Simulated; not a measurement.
**C2HBFN: reading failed and doubtful runs**

3 inputs were typed for C2HBFN. Each is run as it stands; the log then has to tell whether the result can be used.

Method: the settings change from run to run; program: unnamed code, Gaussian basis.

### 1 The relaxed structure

The structure was relaxed beforehand with PBE0-D4 in a triple-zeta def2 set.

6 atoms, charge 0, spin multiplicity 1.

Atoms are counted from 1 here; the program's logs count them from 0.

Bond lengths: F1–B2 1.269 Å, B2–C3 1.392 Å, C3–C4 1.409 Å, C3–H6 1.086 Å, C4–N5 1.155 Å. Angles: F1–B2–C3 178.5°, B2–C3–C4 122.3°, B2–C3–H6 119.2°, C4–C3–H6 118.5°, C3–C4–N5 179.9°.

### 2 Attempt 1

The input, in.yaml:

```yaml
crystal:
  periodic: [false, false, false]
  atoms:
    - {symbol: F, position_ang: [5.195825, -1.212153, 1.061901]}
    - {symbol: B, position_ang: [2.553535, -0.341850, 0.831673]}
    - {symbol: C, position_ang: [-0.335190, 0.659762, 0.640664]}
    - {symbol: C, position_ang: [-2.299047, -0.347475, -1.535429]}
    - {symbol: N, position_ang: [-3.906802, -1.174394, -3.319693]}
    - {symbol: H, position_ang: [-1.115701, 2.275312, 2.219246]}
basis:
  gaussian: {orbitals: def2-SVPD, fitting: {mean_field: cc-pVTZ-jkfit}}
hamiltonian: {xc: {name: BHLYP}, dispersion: d3bjatm}
```

On the command line:

```
$ dft run in.yaml --threads 2 --pin off --events-out ev --progress --plain --max-ram 4352MiB
```

Standard output:

```text
Functional definition: BHLYP
  name "BHLYP"
  cite "Becke, J. Chem. Phys. 98, 1372 (1993) doi:10.1063/1.464304"
  cite "Becke, Phys. Rev. A 38, 3098 (1988) doi:10.1103/PhysRevA.38.3098"
  cite "Lee, Yang & Parr, Phys. Rev. B 37, 785 (1988) doi:10.1103/PhysRevB.37.785"
  parameter a = 0.5
  exchange = (1 - a)*b88_x + a*exact_x
  correlation = lyp_c
425 factors; integrals over basis functions are off by at most 4.5e-1 eV
mean field evaluation 1: about -6869.9034 eV, gradient 1.2e2 eV
mean field evaluation 2: about -6163.2234 eV, gradient 2.7e2 eV
mean field evaluation 4: about -6592.0940 eV, gradient 2.0e2 eV
mean field evaluation 8: about -6926.9070 eV, gradient 1.1e1 eV
mean field evaluation 16: about -6928.5940 eV, gradient 2.1e0 eV
mean field evaluation 32: about -6928.8086 eV, gradient 2.3e-1 eV
mean field evaluation 64: about -6928.8087 eV, gradient 5.5e-2 eV
mean field evaluation 96: about -6928.4846 eV, gradient 6.0e0 eV
mean field evaluation 128: about -6928.8040 eV, gradient 4.6e-1 eV
mean field -6928.80909844 eV, -254.6290378523 hartree, gradient 1.9e-6 eV, S^2 0.000000; 12 other end points of the search recorded, 0 dependent functions left out
reference -6928.80935652 eV, -254.6290473363 hartree; 17, 17 occupied and 94, 94 virtual orbitals, 425 factors
Total energy: -6928.91409113 eV, -254.6328962625 hartree
```

It took 26 s on 2 threads of Arm Neoverse V1, shared host; peak memory 0.36 GiB.

What is wrong: It ended without an error, which proves nothing about the input. The geometry is stretched to more than twice its size. The shortest distance is 2.39 Å (C3–H6), against 1.09 Å in the relaxed molecule. Its energy is no property of the relaxed molecule. Fix: use the relaxed coordinates.

### 3 Attempt 2

The input, in.yaml:

```yaml
crystal:
  periodic: [false, false, false]
  atoms:
    - {symbol: F, position_ang: [2.372711, -0.606105, 0.481570]}
    - {symbol: B, position_ang: [1.088545, 0.034433, 0.250732]}
    - {symbol: C, position_ang: [-0.111564, 0.263046, 0.269893]}
    - {symbol: C, position_ang: [-1.280114, -0.290365, -0.659968]}
    - {symbol: N, position_ang: [-1.823097, -0.536936, -1.550145]}
    - {symbol: H, position_ang: [-0.559186, 1.230386, 0.918285]}
basis:
  gaussian: {orbitals: "6-31G*"}
hamiltonian: {xc: {name: B3LYP5}}
scf: {lower_state_search: off}
relax: {f_tol: 0.001, max_steps: 1}
```

The command is unchanged.

Standard output:

```text
Functional definition: B3LYP5
  name "B3LYP5"
  cite "Stephens, Devlin, Chabalowski & Frisch, J. Phys. Chem. 98, 11623 (1994) doi:10.1021/j100096a001"
  cite "Becke, Phys. Rev. A 38, 3098 (1988) doi:10.1103/PhysRevA.38.3098"
  cite "Lee, Yang & Parr, Phys. Rev. B 37, 785 (1988) doi:10.1103/PhysRevB.37.785"
  cite "Vosko, Wilk & Nusair, Can. J. Phys. 58, 1200 (1980) doi:10.1139/p80-159"
  parameter a0 = 0.2
  parameter ax = 0.72
  parameter ac = 0.81
  exchange = (1 - a0 - ax)*slater_x + ax*b88_x + a0*exact_x
  correlation = (1 - ac)*vwn5_c + ac*lyp_c
these checks for a lower state are left out or cut short: stability, starts, cluster_reference, orbital_swaps, neighbouring_geometries, increment
811 factors; integrals over basis functions are off by at most 4.1e-4 eV
mean field evaluation 1: about -6958.4279 eV, gradient 5.9e1 eV
mean field evaluation 2: about -6947.9379 eV, gradient 8.8e1 eV
mean field evaluation 4: about -6965.6630 eV, gradient 6.1e0 eV
mean field evaluation 8: about -6965.7754 eV, gradient 4.0e-1 eV
mean field evaluation 16: about -6965.7758 eV, gradient 1.9e-5 eV
mean field -6965.77578531 eV, -255.9875385377 hartree, gradient 4.1e-6 eV, S^2 0.000000; 0 other end points of the search recorded, 0 dependent functions left out
the calculation of the forces begins
reference -6965.77595531 eV, -255.9875447851 hartree; 17, 17 occupied and 60, 60 virtual orbitals, 811 factors
relax step   1: F+E_penalty+E_count = -6965.77578531 eV  Δ(F+E_penalty+E_count) = +0.000e0 eV  max|allowed force component| = 1.724e1 eV/Å  Δτ_max = 0.0000 Å  (16 SCF iters, accepted)
Error: geometry relaxation did not converge after 1 steps: max|allowed force component| = 1.72e1 eV/Å (threshold 1.0e-3). Raise `relax.max_steps` over both its present limit and 1, loosen `relax.f_tol`, or start from a geometry closer to equilibrium. Where this run's directory can be resumed (`checkpoint.write`), a resume goes on for up to `relax.max_steps` more
```

Wall time 1.1 s (2 threads of Arm Neoverse V1, shared host); peak memory 0.36 GiB.

What is wrong: The run did not converge. The relaxation is allowed too few steps for its threshold. The start was also shaken off the relaxed geometry, so there is far to go. Cure: raise relax.max_steps.

### 4 Attempt 3

The input, in.yaml:

```yaml
crystal:
  periodic: [false, false, false]
  atoms:
    - {symbol: F, position_ang: [2.303147, -0.510003, 0.325351]}
    - {symbol: B, position_ang: [1.126803, -0.233997, 0.307845]}
    - {symbol: C, position_ang: [-0.182796, 0.300546, 0.408393]}
    - {symbol: C, position_ang: [-1.049781, -0.317465, -0.572735]}
    - {symbol: N, position_ang: [-1.871755, -0.617773, -1.257353]}
    - {symbol: H, position_ang: [-0.575264, 1.006019, 0.919413]}
basis:
  gaussian: {orbitals: def2-mTZVPP, nuclear_model: gaussian}
magnetization: {spin_polarized: true, initial_magnetization: 0}
hamiltonian: {xc: {name: rPW86-PBE}, dispersion: rvv10}
relax: {f_tol: 0.001, max_steps: 3}
output: {forces: true}
```

The command is unchanged.

Standard output:

```text
Functional definition: rPW86-PBE+rVV10
  name "rPW86-PBE+rVV10"
  cite "Murray, Lee & Langreth, J. Chem. Theory Comput. 5, 2754 (2009) doi:10.1021/ct900365q"
  cite "Perdew, Burke & Ernzerhof, Phys. Rev. Lett. 77, 3865 (1996) doi:10.1103/PhysRevLett.77.3865"
  cite "Vydrov & Van Voorhis, J. Chem. Phys. 133, 244103 (2010) doi:10.1063/1.3521275"
  cite "Sabatini, Gorni & de Gironcoli, Phys. Rev. B 87, 041108(R) (2013) doi:10.1103/PhysRevB.87.041108"
  parent "pbe"
  exchange = rpw86_x
  correlation = pbe_c + rvv10(6.3, 0.0093)
906 factors; their error is unknown
mean field evaluation 1: about -6971.7686 eV, gradient 5.4e1 eV
mean field evaluation 2: about -6871.1195 eV, gradient 1.2e2 eV
mean field evaluation 4: about -6983.5480 eV, gradient 1.2e1 eV
mean field evaluation 8: about -6984.5676 eV, gradient 2.4e-1 eV
mean field evaluation 16: about -6984.5555 eV, gradient 1.7e-3 eV
mean field -6984.55554735 eV, -256.6776820633 hartree, gradient 1.4e-5 eV, S^2 0.000000; 0 other end points of the search recorded, 0 dependent functions left out
the calculation of the forces begins
reference -6984.55564394 eV, -256.6776856128 hartree; 17, 17 occupied and 93, 93 virtual orbitals, 906 factors
relax step   1: F+E_penalty+E_count = -6984.55554735 eV  Δ(F+E_penalty+E_count) = +0.000e0 eV  max|allowed force component| = 6.327e0 eV/Å  Δτ_max = 0.0000 Å  (34 SCF iters, accepted)
these checks for a lower state are left out or cut short: starts, cluster_reference, orbital_swaps, neighbouring_geometries, increment
906 factors; their error is unknown
mean field -6985.35156253 eV, -256.7069350818 hartree, gradient 2.1e-5 eV, S^2 0.000000; 0 other end points of the search recorded, 0 dependent functions left out
the calculation of the forces begins
reference -6985.35165869 eV, -256.7069386154 hartree; 17, 17 occupied and 93, 93 virtual orbitals, 906 factors
relax step   2: F+E_penalty+E_count = -6985.35156253 eV  Δ(F+E_penalty+E_count) = -7.960e-1 eV  max|allowed force component| = 1.411e0 eV/Å  Δτ_max = 0.1947 Å  (40 SCF iters, accepted)
these checks for a lower state are left out or cut short: starts, cluster_reference, orbital_swaps, neighbouring_geometries, increment
906 factors; their error is unknown
mean field evaluation 32: about -6985.4590 eV, gradient 1.4e-1 eV
mean field -6985.45911882 eV, -256.7108877023 hartree, gradient 1.7e-5 eV, S^2 0.000000; 0 other end points of the search recorded, 0 dependent functions left out
the calculation of the forces begins
reference -6985.45921524 eV, -256.7108912459 hartree; 17, 17 occupied and 93, 93 virtual orbitals, 906 factors
relax step   3: F+E_penalty+E_count = -6985.45911882 eV  Δ(F+E_penalty+E_count) = -1.076e-1 eV  max|allowed force component| = 9.698e-1 eV/Å  Δτ_max = 0.1952 Å  (39 SCF iters, accepted)
Error: geometry relaxation did not converge after 3 steps: max|allowed force component| = 9.70e-1 eV/Å (threshold 1.0e-3). Raise `relax.max_steps` over both its present limit and 3, loosen `relax.f_tol`, or start from a geometry closer to equilibrium. Where this run's directory can be resumed (`checkpoint.write`), a resume goes on for up to `relax.max_steps` more
```

It took 20 s on 2 threads of Arm Neoverse V1, shared host; peak memory 0.36 GiB.

What is wrong: The run did not converge. The relaxation is allowed too few steps for its threshold. The start was also shaken off the relaxed geometry, so there is far to go. Fix: raise relax.max_steps.

### 5 How the tries ended

```tsv
attempt	level	ended	cause	time
1	BHLYP/def2-SVPD	converged	the geometry is stretched to more than twice its size	26 s
2	B3LYP5/6-31G*	not converged	the relaxation is allowed too few steps for its threshold	1.1 s
3	rPW86-PBE/def2-mTZVPP	not converged	the relaxation is allowed too few steps for its threshold	20 s
```

1 converged, 2 not converged. The dangerous case is the input that converges on a wrong geometry, charge, spin, basis or grid: often only a look at the input shows it.
